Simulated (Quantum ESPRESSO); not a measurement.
CoO: equation of state with LDA

Crystal: CoO.

```
Co O
1.0
     0.00000    2.13150    2.13150
     2.13150    0.00000    2.13150
     2.13150    2.13150    0.00000
Co O
1 1
Direct
  0.00000 0.00000 0.00000
  0.50000 0.50000 0.50000
```

```yaml
Program: Quantum ESPRESSO 7.5
Task: equation of state
Functional: LDA
Potentials_or_basis: GBRV 1.5 LDA
Cutoff: 762 eV
Density_cutoff: 6095 eV
k_mesh: 11 × 11 × 11
Occupations: fermi-dirac, width 0.05 eV
Spin: collinear spin, ferromagnetic start
Starting_moments: "[2.0, 0.0] μB"
```

```
Equilibrium volume : 8.61 Å³/atom (rough: see the caveat)
Bulk modulus       : 173 GPa (rough)
```

Energy against volume, from the lowest point:
| volume (Å³/atom) | energy (meV/atom) |
| --- | --- |
| 9.103 | 0.00 |
| 9.297 | 13.02 |
| 9.490 | 29.92 |
| 9.684 | 50.27 |
| 9.878 | 73.95 |
| 10.071 | 100.77 |
| 10.265 | 130.44 |

All runs of the series together: 3.5 min on 2 threads of Arm Neoverse V2, on a shared host.

Caveat: the fit is doubtful: noisy points or a state that changes with volume; the minimum lies near or beyond the end of the volumes run.
